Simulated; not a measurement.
# Ti: biaxial against axial strain

The task, for Ti: strain the cell in the xy plane and along z independently.

Computed with an electronic-structure code (DFT r2SCAN, scalar-relativistic, plane waves, PAW, unless a step's input says otherwise).

## 1. Starting point

It takes space group P6_3/mmc (No. 194, hexagonal). The conventional cell has a = 2.950 Å, b = 2.950 Å, c = 4.686 Å, α = 90.00°, β = 90.00°, γ = 120.00°. Ti (site symmetry -6m2) is surrounded by 12 Ti at 2.90 to 2.95 Å.

As a file:

```cif
data_structure
_symmetry_space_group_name_H-M 'P6_3/mmc'
_symmetry_Int_Tables_number 194
_cell_length_a 2.9500
_cell_length_b 2.9500
_cell_length_c 4.6860
_cell_angle_alpha 90.000
_cell_angle_beta 90.000
_cell_angle_gamma 120.000
_cell_volume 35.32
loop_
_atom_site_label
_atom_site_type_symbol
_atom_site_symmetry_multiplicity
_atom_site_Wyckoff_symbol
_atom_site_fract_x
_atom_site_fract_y
_atom_site_fract_z
_atom_site_occupancy
Ti1 Ti 2 c 0.33333 0.66667 0.25000 1
```

The cell is taken as given, not relaxed at this level.

## 2. The reference cell

Reference values: F = -5008.7441 eV; pressure -2.26 GPa; largest force 0.000 eV/Å; gap on the mesh none (metal). It was computed beforehand with the settings of the runs below.

## 3. Next: biaxial against axial strain

The cell is strained by p along both x and y and by q along z, with fractional coordinates fixed.

## 4. At p = -0.030, q = -0.030

input.yaml reads:

```yaml
crystal:
  lattice:
    - [2.8614979246, 0.0, 0.0]
    - [-1.4307489623, 2.4781298956, 0.0]
    - [0.0, 0.0, 4.54542]
  atoms:
    - { symbol: Ti, position: [0.3333333333, 0.6666666667, 0.25] }
    - { symbol: Ti, position: [0.6666666667, 0.3333333333, 0.75] }
basis:
  ecutwfc: 500
kpoints:
  mp_grid: { grid: [18, 18, 10] }
hamiltonian:
  xc: r2scan
scf:
  occupations: { method: gaussian, width: 0.15 }
output:
  forces: true
  stress: true
  eigenvalues: true
```

Command:

```
$ dft run input.yaml --threads 1 --pin off --max-ram 2560MiB --backend cpu --events-out ev --progress --plain --runs-dir out
```

What it wrote, shortened:

```text
Warning: RAYON_NUM_THREADS=1 ignored (pool sized by the plan → 1); use --threads N
[...]
Pseudopotentials: kind: paw
Pseudopotential: Ti, paw, valence charge 12, recommended cutoff 500 eV (meta_gga), Ti.paw
Functional definition: r2SCAN
[...]
Crystal: 2 atoms, lattice volume = 32.232 Å³
Basis set: ecut = 500 eV, 809 PW (Γ), exchange–correlation on 96×96×144 points (64 copies of the dense FFT grid, shifted against one another)
Bands: 16, of which v1, the nominal top of the filled ones, is band 12 counted from 1 (11 counted from 0)
Symmetry: 24 space group operations
Space group: P63/mmc (ITA 194), of the structure as read, at distance tolerance 3.2e-5 Å
k-points: 222 of 3240
[...]
SCF converged after 6 iterations
Free energy (F): -5008.682362 eV
[...]
E sigma→0 (E₀):  -5008.673421 eV
Entropy (-TS):   -0.017882 eV (-8.941 meV/atom)
Fermi energy:    14.637921 eV
[...]
--- Forces (eV/Å), atoms counted from 1 ---
  atom   1  Ti     0.00000000    -0.00000000     0.00000000
  atom   2  Ti     0.00000000     0.00000000     0.00000000
[...]
--- Stress (GPa, compression-positive) ---
        9.727115       0.000000       0.000000
        0.000000       9.727115       0.000000
        0.000000       0.000000       8.881015
  P = ⅓ Tr σ = 9.4451 GPa (94.451 kbar)
--- Band table (eV; the first three rows and the last of 222) ---
  k-point 0: bands = ["-44.4809", "-44.2898", "-20.1258", "-19.2934", "-19.2934", "-19.1981", "-19.1678", "-19.1678", "7.8419", "11.5794", "15.4089", "15.5443", "15.5443", "15.6495", "16.1311", "16.1311"]
[...]
```

Run time: 24 s. Hardware: 1 thread of Intel Xeon at 2.50GHz (Skylake/Cascade Lake), shared host; peak memory 0.5 GiB.

## 5. At p = -0.030, q = 0.000

input.yaml: that of step 4 with these lines changed.

```diff
@@ -4,3 +4,3 @@
     - [-1.4307489623, 2.4781298956, 0.0]
-    - [0.0, 0.0, 4.54542]
+    - [0.0, 0.0, 4.686]
   atoms:
```

Command:

```
$ dft run input.yaml --threads 1 --pin off --max-ram 2560MiB --backend cpu --events-out ev --progress --plain --runs-dir out
```

What it wrote, shortened:

```text
[...]
SCF converged after 6 iterations
Free energy (F): -5008.715884 eV
[...]
E sigma→0 (E₀):  -5008.706482 eV
Entropy (-TS):   -0.018803 eV (-9.402 meV/atom)
Fermi energy:    14.115332 eV
[...]
--- Forces (eV/Å), atoms counted from 1 ---
  atom   1  Ti     0.00000000    -0.00000000     0.00000000
  atom   2  Ti     0.00000000     0.00000000     0.00000000
[...]
--- Stress (GPa, compression-positive) ---
        6.751456       0.000000       0.000000
        0.000000       6.751456       0.000000
        0.000000       0.000000       2.037851
  P = ⅓ Tr σ = 5.1803 GPa (51.803 kbar)
--- Band table (eV; the first three rows and the last of 222) ---
  k-point 0: bands = ["-45.0344", "-44.8830", "-20.6077", "-19.8519", "-19.8519", "-19.8144", "-19.7540", "-19.7540", "7.3909", "11.1419", "14.4882", "14.9073", "15.0609", "15.0609", "15.5632", "15.5632"]
[...]
```

It took 28 s on 1 thread of Intel Xeon at 2.50GHz (Skylake/Cascade Lake), shared host; peak memory 0.51 GiB.

## 6. p = -0.030, q = 0.030

input.yaml: that of step 5 with these lines changed.

```diff
@@ -4,3 +4,3 @@
     - [-1.4307489623, 2.4781298956, 0.0]
-    - [0.0, 0.0, 4.686]
+    - [0.0, 0.0, 4.82658]
   atoms:
@@ -20 +20,5 @@
   eigenvalues: true
+  write_density: true
+  write_potential: true
+  elf: true
+  volumetric_format: npy
```

Command:

```
$ dft run input.yaml --threads 1 --pin off --max-ram 2560MiB --backend cpu --events-out ev --progress --plain --runs-dir out
```

What it wrote, shortened:

```text
[...]
SCF converged after 6 iterations
Free energy (F): -5008.709072 eV
[...]
E sigma→0 (E₀):  -5008.699215 eV
Entropy (-TS):   -0.019714 eV (-9.857 meV/atom)
Fermi energy:    13.628076 eV
[...]
--- Forces (eV/Å), atoms counted from 1 ---
  atom   1  Ti     0.00000000    -0.00000000    -0.00000000
  atom   2  Ti     0.00000000     0.00000000     0.00000000
[...]
--- Stress (GPa, compression-positive) ---
        4.194286      -0.000000       0.000000
       -0.000000       4.194286      -0.000000
        0.000000      -0.000000      -4.136079
  P = ⅓ Tr σ = 1.4175 GPa (14.175 kbar)
--- Band table (eV; the first three rows and the last of 222) ---
  k-point 0: bands = ["-45.5580", "-45.4384", "-21.0693", "-20.3937", "-20.3793", "-20.3793", "-20.3031", "-20.3031", "6.9735", "10.7068", "13.6528", "14.2144", "14.5979", "14.5979", "15.0271", "15.0271"]
[...]
```

Wall time 34 s (1 thread of Intel Xeon at 2.50GHz (Skylake/Cascade Lake), shared host); peak memory 0.51 GiB.

Density in a lattice plane of the grid's cell (edges 2.86 and 4.83 Å, at 0.333 of the third edge), which holds Ti.

Ten even steps from '0' (0.18 e/Å³) to '9' (9.93 e/Å³):
```
00000000000000
00000000111100
00000002455310
00000014798631
00000025899741
00000014788631
00000002455310
00000000111000
00000000000000
00000000000000
00000000000000
00000000000000
00000000000000
00000000000000
00000000000000
00000000000000
00000000000000
00000000000000
00000000000000
00000000000000
```
Columns run along the first of these edges and rows up along the second, over one cell in 14 and 20 even steps from the bottom left corner. Atoms in the plane (fractional): Ti at (0.67, 0.75).

ELF in the same plane.

Ten even steps from ' ' (0.04) to '@' (0.72):
```
--++****==::....::::::......
..--**++--....--**####++::..
  ::==--....==##%%%%%%%%**::
....--::..::**%%++::--##%%++
::..::::..--####--    ++%%**
....--::..::**%%++::--**%%++
  ::==--....==##%%%%%%%%**::
..--**++--....--**####++::  
--++****==::....::::::......
==++++++====----------------
--::::::::--==++**####**++==
..      ....--**%%@@@@%%++--
............::++%%@@@@##==..
..::----::..::++%%@@@@##--..
..--====--..::==%%@@@@##--..
..::----::..::++%%@@@@##--..
............::++%%@@@@##==..
....    ..::--**%%@@@@%%++--
--::::::::--==++**####**++==
==++++++++==----::::::::----
```
Columns run along the first of these edges and rows up along the second, over one cell in 14 and 20 even steps from the bottom left corner. Atoms in the plane (fractional): Ti at (0.67, 0.75).

Both are smooth fields of the valence electrons: close to the nuclei they are not physical.

Maxima of ELF outside the ion cores: 0.79 between the atoms, 2.0 Å from Ti.

## 7. p = 0.000, q = -0.030

input.yaml: that of step 6 with these lines changed.

```diff
@@ -2,5 +2,5 @@
   lattice:
-    - [2.8614979246, 0.0, 0.0]
-    - [-1.4307489623, 2.4781298956, 0.0]
-    - [0.0, 0.0, 4.82658]
+    - [2.9499978604, 0.0, 0.0]
+    - [-1.4749989302, 2.5547730882, 0.0]
+    - [0.0, 0.0, 4.54542]
   atoms:
@@ -20,5 +20 @@
   eigenvalues: true
-  write_density: true
-  write_potential: true
-  elf: true
-  volumetric_format: npy
```

Command:

```
$ dft run input.yaml --threads 1 --pin off --max-ram 2560MiB --backend cpu --events-out ev --progress --plain --runs-dir out
```

What it wrote, shortened:

```text
[...]
SCF converged after 6 iterations
Free energy (F): -5008.742542 eV
[...]
E sigma→0 (E₀):  -5008.733005 eV
Entropy (-TS):   -0.019075 eV (-9.537 meV/atom)
Fermi energy:    13.648580 eV
[...]
--- Forces (eV/Å), atoms counted from 1 ---
  atom   1  Ti     0.00000000    -0.00000000     0.00000000
  atom   2  Ti     0.00000000     0.00000000     0.00000000
[...]
--- Stress (GPa, compression-positive) ---
        0.213123       0.000000       0.000000
       -0.000000       0.213123       0.000000
        0.000000       0.000000       3.301743
  P = ⅓ Tr σ = 1.2427 GPa (12.427 kbar)
--- Band table (eV; the first three rows and the last of 222) ---
  k-point 0: bands = ["-45.6051", "-45.4386", "-21.1922", "-20.4976", "-20.4976", "-20.3838", "-20.3749", "-20.3749", "6.9649", "10.7446", "14.4674", "14.4674", "14.5318", "14.7977", "15.0609", "15.0609"]
[...]
```

Run time: 28 s. Hardware: 1 thread of Intel Xeon at 2.50GHz (Skylake/Cascade Lake), shared host; peak memory 0.51 GiB.

## 8. At p = 0.000, q = 0.030

input.yaml: that of step 7 with these lines changed.

```diff
@@ -4,3 +4,3 @@
     - [-1.4749989302, 2.5547730882, 0.0]
-    - [0.0, 0.0, 4.54542]
+    - [0.0, 0.0, 4.82658]
   atoms:
```

Command:

```
$ dft run input.yaml --threads 1 --pin off --max-ram 2560MiB --backend cpu --events-out ev --progress --plain --runs-dir out
```

What it wrote, shortened:

```text
[...]
SCF converged after 6 iterations
Free energy (F): -5008.708519 eV
[...]
E sigma→0 (E₀):  -5008.698097 eV
Entropy (-TS):   -0.020845 eV (-10.422 meV/atom)
Fermi energy:    12.689219 eV
[...]
--- Forces (eV/Å), atoms counted from 1 ---
  atom   1  Ti     0.00000000    -0.00000000     0.00000000
  atom   2  Ti     0.00000000     0.00000000     0.00000000
[...]
--- Stress (GPa, compression-positive) ---
       -3.942024      -0.000000       0.000000
       -0.000000      -3.942024       0.000000
        0.000000       0.000000      -7.975110
  P = ⅓ Tr σ = -5.2864 GPa (-52.864 kbar)
--- Band table (eV; the first three rows and the last of 222) ---
  k-point 0: bands = ["-46.6411", "-46.5364", "-22.1093", "-21.5375", "-21.5375", "-21.5182", "-21.4625", "-21.4625", "6.1601", "9.9208", "12.8440", "13.4253", "13.5691", "13.5691", "14.0079", "14.0079"]
[...]
```

Run time: 23 s. Hardware: 1 thread of Intel Xeon at 2.50GHz (Skylake/Cascade Lake), shared host; peak memory 0.52 GiB.

## 9. p = 0.030, q = -0.030

input.yaml: that of step 8 with these lines changed.

```diff
@@ -2,5 +2,5 @@
   lattice:
-    - [2.9499978604, 0.0, 0.0]
-    - [-1.4749989302, 2.5547730882, 0.0]
-    - [0.0, 0.0, 4.82658]
+    - [3.0384977962, 0.0, 0.0]
+    - [-1.5192488981, 2.6314162809, 0.0]
+    - [0.0, 0.0, 4.54542]
   atoms:
```

Command:

```
$ dft run input.yaml --threads 1 --pin off --max-ram 2560MiB --backend cpu --events-out ev --progress --plain --runs-dir out
```

What it wrote, shortened:

```text
Warning: RAYON_NUM_THREADS=1 ignored (pool sized by the plan → 1); use --threads N
[...]
Pseudopotentials: kind: paw
Pseudopotential: Ti, paw, valence charge 12, recommended cutoff 500 eV (meta_gga), Ti.paw
Functional definition: r2SCAN
[...]
Crystal: 2 atoms, lattice volume = 36.343 Å³
Basis set: ecut = 500 eV, 929 PW (Γ), exchange–correlation on 96×96×144 points (64 copies of the dense FFT grid, shifted against one another)
[...]
  atom   2  Ti    -0.00000000     0.00000000     0.00000000
[...]
--- Stress (GPa, compression-positive) ---
       -7.210750       0.000000       0.000000
       -0.000000      -7.210750       0.000000
        0.000000       0.000000      -1.165753
  P = ⅓ Tr σ = -5.1958 GPa (-51.958 kbar)
--- Band table (eV; the first three rows and the last of 222) ---
  k-point 0: bands = ["-46.6488", "-46.5037", "-22.1823", "-21.6005", "-21.6005", "-21.4816", "-21.4816", "-21.4779", "6.1817", "9.9919", "13.4734", "13.4734", "13.7436", "13.9883", "14.0684", "14.0684"]
[...]
```

Wall time 22 s (1 thread of Intel Xeon at 2.50GHz (Skylake/Cascade Lake), shared host); peak memory 0.52 GiB.

## 10. p = 0.030, q = 0.000

input.yaml: that of step 9 with these lines changed.

```diff
@@ -4,3 +4,3 @@
     - [-1.5192488981, 2.6314162809, 0.0]
-    - [0.0, 0.0, 4.54542]
+    - [0.0, 0.0, 4.686]
   atoms:
```

Command:

```
$ dft run input.yaml --threads 1 --pin off --max-ram 2560MiB --backend cpu --events-out ev --progress --plain --runs-dir out
```

What it wrote, shortened:

```text
[...]
SCF converged after 6 iterations
Free energy (F): -5008.667987 eV
[...]
E sigma→0 (E₀):  -5008.657393 eV
Entropy (-TS):   -0.021187 eV (-10.594 meV/atom)
Fermi energy:    12.267434 eV
[...]
--- Forces (eV/Å), atoms counted from 1 ---
  atom   1  Ti     0.00000000     0.00000000     0.00000000
  atom   2  Ti     0.00000000     0.00000000     0.00000000
[...]
--- Stress (GPa, compression-positive) ---
       -8.948765      -0.000000       0.000000
        0.000000      -8.948765       0.000000
        0.000000       0.000000      -6.325840
  P = ⅓ Tr σ = -8.0745 GPa (-80.745 kbar)
--- Band table (eV; the first three rows and the last of 222) ---
  k-point 0: bands = ["-47.1577", "-47.0423", "-22.6354", "-22.1096", "-22.1096", "-22.0303", "-22.0162", "-22.0162", "5.7936", "9.6022", "12.8906", "13.0396", "13.0396", "13.3130", "13.5546", "13.5546"]
[...]
```

Wall time 25 s (1 thread of Intel Xeon at 2.50GHz (Skylake/Cascade Lake), shared host); peak memory 0.52 GiB.

## 11. At p = 0.030, q = 0.030

input.yaml: that of step 10 with these lines changed.

```diff
@@ -4,3 +4,3 @@
     - [-1.5192488981, 2.6314162809, 0.0]
-    - [0.0, 0.0, 4.686]
+    - [0.0, 0.0, 4.82658]
   atoms:
```

Command:

```
$ dft run input.yaml --threads 1 --pin off --max-ram 2560MiB --backend cpu --events-out ev --progress --plain --runs-dir out
```

What it wrote, shortened:

```text
[...]
SCF converged after 6 iterations
Free energy (F): -5008.607528 eV
[...]
E sigma→0 (E₀):  -5008.596492 eV
Entropy (-TS):   -0.022072 eV (-11.036 meV/atom)
Fermi energy:    11.824251 eV
[...]
--- Forces (eV/Å), atoms counted from 1 ---
  atom   1  Ti     0.00000000    -0.00000000    -0.00000000
  atom   2  Ti     0.00000000     0.00000000     0.00000000
[...]
--- Stress (GPa, compression-positive) ---
      -10.356929      -0.000000       0.000000
       -0.000000     -10.356929      -0.000000
        0.000000      -0.000000     -10.820256
  P = ⅓ Tr σ = -10.5114 GPa (-105.114 kbar)
--- Band table (eV; the first three rows and the last of 222) ---
  k-point 0: bands = ["-47.6434", "-47.5518", "-23.0714", "-22.5954", "-22.5954", "-22.5540", "-22.5221", "-22.5221", "5.4341", "9.2139", "12.1169", "12.6205", "12.6205", "12.6780", "13.0653", "13.0653"]
[...]
```

Wall time 23 s (1 thread of Intel Xeon at 2.50GHz (Skylake/Cascade Lake), shared host); peak memory 0.53 GiB.

## 12. At p = -0.030, q = -0.015

input.yaml: that of step 11 with these lines changed.

```diff
@@ -2,5 +2,5 @@
   lattice:
-    - [3.0384977962, 0.0, 0.0]
-    - [-1.5192488981, 2.6314162809, 0.0]
-    - [0.0, 0.0, 4.82658]
+    - [2.8614979246, 0.0, 0.0]
+    - [-1.4307489623, 2.4781298956, 0.0]
+    - [0.0, 0.0, 4.61571]
   atoms:
```

Command:

```
$ dft run input.yaml --threads 1 --pin off --max-ram 2560MiB --backend cpu --events-out ev --progress --plain --runs-dir out
```

What it wrote, shortened:

```text
[...]
SCF converged after 6 iterations
Free energy (F): -5008.704419 eV
[...]
E sigma→0 (E₀):  -5008.695178 eV
Entropy (-TS):   -0.018480 eV (-9.240 meV/atom)
Fermi energy:    14.372463 eV
[...]
--- Forces (eV/Å), atoms counted from 1 ---
  atom   1  Ti     0.00000000    -0.00000000     0.00000000
  atom   2  Ti     0.00000000     0.00000000     0.00000000
[...]
--- Stress (GPa, compression-positive) ---
        8.186664       0.000000       0.000000
       -0.000000       8.186664       0.000000
        0.000000       0.000000       5.353496
  P = ⅓ Tr σ = 7.2423 GPa (72.423 kbar)
--- Band table (eV; the first three rows and the last of 222) ---
  k-point 0: bands = ["-44.7610", "-44.5908", "-20.3690", "-19.5762", "-19.5762", "-19.5107", "-19.4652", "-19.4652", "7.6120", "11.3605", "14.9374", "15.2722", "15.3004", "15.3004", "15.8434", "15.8434"]
[...]
```

Wall time 28 s (1 thread of Intel Xeon at 2.50GHz (Skylake/Cascade Lake), shared host); peak memory 0.51 GiB.

## 13. At p = -0.030, q = 0.015

input.yaml: that of step 12 with these lines changed.

```diff
@@ -4,3 +4,3 @@
     - [-1.4307489623, 2.4781298956, 0.0]
-    - [0.0, 0.0, 4.61571]
+    - [0.0, 0.0, 4.75629]
   atoms:
```

Command:

```
$ dft run input.yaml --threads 1 --pin off --max-ram 2560MiB --backend cpu --events-out ev --progress --plain --runs-dir out
```

What it wrote, shortened:

```text
[...]
SCF converged after 6 iterations
Free energy (F): -5008.717263 eV
[...]
E sigma→0 (E₀):  -5008.707605 eV
Entropy (-TS):   -0.019317 eV (-9.659 meV/atom)
Fermi energy:    13.867305 eV
[...]
--- Forces (eV/Å), atoms counted from 1 ---
  atom   1  Ti     0.00000000    -0.00000000     0.00000000
  atom   2  Ti     0.00000000     0.00000000     0.00000000
[...]
--- Stress (GPa, compression-positive) ---
        5.423411       0.000000       0.000000
        0.000000       5.423411       0.000000
        0.000000       0.000000      -1.119542
  P = ⅓ Tr σ = 3.2424 GPa (32.424 kbar)
--- Band table (eV; the first three rows and the last of 222) ---
  k-point 0: bands = ["-45.3003", "-45.1656", "-20.8413", "-20.1198", "-20.1198", "-20.1090", "-20.0334", "-20.0334", "7.1782", "10.9239", "14.0604", "14.5546", "14.8266", "14.8266", "15.2910", "15.2910"]
[...]
```

It took 22 s on 1 thread of Intel Xeon at 2.50GHz (Skylake/Cascade Lake), shared host; peak memory 0.51 GiB.

## 14. At p = -0.015, q = -0.030

input.yaml: that of step 13 with these lines changed.

```diff
@@ -2,5 +2,5 @@
   lattice:
-    - [2.8614979246, 0.0, 0.0]
-    - [-1.4307489623, 2.4781298956, 0.0]
-    - [0.0, 0.0, 4.75629]
+    - [2.9057478925, 0.0, 0.0]
+    - [-1.4528739462, 2.5164514919, 0.0]
+    - [0.0, 0.0, 4.54542]
   atoms:
```

Command:

```
$ dft run input.yaml --threads 1 --pin off --max-ram 2560MiB --backend cpu --events-out ev --progress --plain --runs-dir out
```

What it wrote, shortened:

```text
Warning: RAYON_NUM_THREADS=1 ignored (pool sized by the plan → 1); use --threads N
[...]
Pseudopotentials: kind: paw
Pseudopotential: Ti, paw, valence charge 12, recommended cutoff 500 eV (meta_gga), Ti.paw
Functional definition: r2SCAN
[...]
Crystal: 2 atoms, lattice volume = 33.237 Å³
Basis set: ecut = 500 eV, 857 PW (Γ), exchange–correlation on 96×96×144 points (64 copies of the dense FFT grid, shifted against one another)
[...]
  atom   2  Ti    -0.00000000     0.00000000     0.00000000
[...]
--- Stress (GPa, compression-positive) ---
        4.694082      -0.000000       0.000000
       -0.000000       4.694082       0.000000
        0.000000       0.000000       5.925301
  P = ⅓ Tr σ = 5.1045 GPa (51.045 kbar)
--- Band table (eV; the first three rows and the last of 222) ---
  k-point 0: bands = ["-45.0532", "-44.8747", "-20.6687", "-19.9087", "-19.9087", "-19.8027", "-19.7845", "-19.7845", "7.3907", "11.1509", "14.9584", "14.9952", "14.9952", "15.2183", "15.5859", "15.5859"]
[...]
```

Wall time 22 s (1 thread of Intel Xeon at 2.50GHz (Skylake/Cascade Lake), shared host); peak memory 0.51 GiB.

## 15. At p = -0.015, q = 0.000

input.yaml: that of step 14 with these lines changed.

```diff
@@ -4,3 +4,3 @@
     - [-1.4528739462, 2.5164514919, 0.0]
-    - [0.0, 0.0, 4.54542]
+    - [0.0, 0.0, 4.686]
   atoms:
```

Command:

```
$ dft run input.yaml --threads 1 --pin off --max-ram 2560MiB --backend cpu --events-out ev --progress --plain --runs-dir out
```

What it wrote, shortened:

```text
Warning: RAYON_NUM_THREADS=1 ignored (pool sized by the plan → 1); use --threads N
[...]
Pseudopotentials: kind: paw
Pseudopotential: Ti, paw, valence charge 12, recommended cutoff 500 eV (meta_gga), Ti.paw
Functional definition: r2SCAN
[...]
Crystal: 2 atoms, lattice volume = 34.265 Å³
Basis set: ecut = 500 eV, 857 PW (Γ), exchange–correlation on 96×96×144 points (64 copies of the dense FFT grid, shifted against one another)
[...]
  atom   2  Ti     0.00000000     0.00000000     0.00000000
[...]
--- Stress (GPa, compression-positive) ---
        2.100603      -0.000000       0.000000
       -0.000000       2.100603       0.000000
        0.000000       0.000000      -0.478383
  P = ⅓ Tr σ = 1.2409 GPa (12.409 kbar)
--- Band table (eV; the first three rows and the last of 222) ---
  k-point 0: bands = ["-45.5955", "-45.4540", "-21.1436", "-20.4545", "-20.4545", "-20.4022", "-20.3575", "-20.3575", "6.9568", "10.7260", "14.0561", "14.4929", "14.5248", "14.5248", "15.0318", "15.0318"]
[...]
```

Wall time 25 s (1 thread of Intel Xeon at 2.50GHz (Skylake/Cascade Lake), shared host); peak memory 0.51 GiB.

## 16. p = -0.015, q = 0.030

input.yaml: that of step 15 with these lines changed.

```diff
@@ -4,3 +4,3 @@
     - [-1.4528739462, 2.5164514919, 0.0]
-    - [0.0, 0.0, 4.686]
+    - [0.0, 0.0, 4.82658]
   atoms:
```

Command:

```
$ dft run input.yaml --threads 1 --pin off --max-ram 2560MiB --backend cpu --events-out ev --progress --plain --runs-dir out
```

What it wrote, shortened:

```text
[...]
SCF converged after 6 iterations
Free energy (F): -5008.722442 eV
[...]
E sigma→0 (E₀):  -5008.712278 eV
Entropy (-TS):   -0.020327 eV (-10.163 meV/atom)
Fermi energy:    13.149049 eV
[...]
--- Forces (eV/Å), atoms counted from 1 ---
  atom   1  Ti    -0.00000000    -0.00000000    -0.00000000
  atom   2  Ti     0.00000000     0.00000000     0.00000000
[...]
--- Stress (GPa, compression-positive) ---
       -0.093905       0.000000       0.000000
        0.000000      -0.093905       0.000000
        0.000000       0.000000      -6.204510
  P = ⅓ Tr σ = -2.1308 GPa (-21.308 kbar)
--- Band table (eV; the first three rows and the last of 222) ---
  k-point 0: bands = ["-46.1098", "-45.9979", "-21.5993", "-20.9715", "-20.9715", "-20.9674", "-20.8958", "-20.8958", "6.5550", "10.3031", "13.2374", "13.8145", "14.0732", "14.0732", "14.5076", "14.5076"]
[...]
```

Wall time 26 s (1 thread of Intel Xeon at 2.50GHz (Skylake/Cascade Lake), shared host); peak memory 0.51 GiB.

(Part 1 of 2 ends here.)
